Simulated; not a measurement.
The system is CoIr.

```
Ir Co
1.0
     2.67464    0.00000    0.00000
    -1.33732    2.31631    0.00000
     0.00000    0.00000    4.10252
Ir Co
1 1
Direct
  0.66667 0.33333 0.50000
  0.00000 0.00000 0.00000
```

The cell comes from a database or a generator and needn't be the stable form of this composition.

Alike in all runs: program unnamed; functional PBE; potentials or basis built-in PAW; cutoff 420 eV (not typed: the program's choice for these potentials); k mesh 11 × 11 × 7; occupations fermi-dirac, width 0.05 eV.

Starts and where they ended:

| start | free energy over the lowest (meV/atom) | net moment (μB) | site or absolute moments (μB) | gap |
| --- | --- | --- | --- | --- |
| collinear spin, ferrimagnetic start of up to 1 μB | 0.0 | -1.84 | Ir -0.27; Co -1.63 | none (metal or under the smearing width) |
| collinear spin, ferromagnetic start of up to 2 μB | 0.0 | 1.84 | Ir +0.27; Co +1.63 | none (metal or under the smearing width) |
| no spin polarisation | 69.0 | - | - | none (metal or under the smearing width) |
| collinear spin, random start of up to 0.52 μB | 0.0 | 1.84 | Ir +0.27; Co +1.63 | none (metal or under the smearing width) |
| collinear spin, antiferromagnetic start of up to 2 μB | 0.0 | -1.84 | Ir -0.27; Co -1.63 | none (metal or under the smearing width) |
| collinear spin, ferromagnetic start of up to 3.5 μB | 0.0 | 1.84 | Ir +0.27; Co +1.63 | none (metal or under the smearing width) |

Allowing spin polarisation gains 69 meV/atom. A still lower state may exist.

Caveats: the starting moments weren't kept (some runs).

Timing: 6 timed runs behind this (PBE single point; inputs of 2 atoms) needed 2.1 to 6.7 s of wall time each (median 5.4 s), on 2 threads of Arm Neoverse V2. Launch command: `dft run input.yaml --threads 2 --pin off --max-ram 5632MiB --backend cpu --events-out ev --progress --plain --runs-dir out`. The hosts were shared, so the times are rough. The program was a development build.
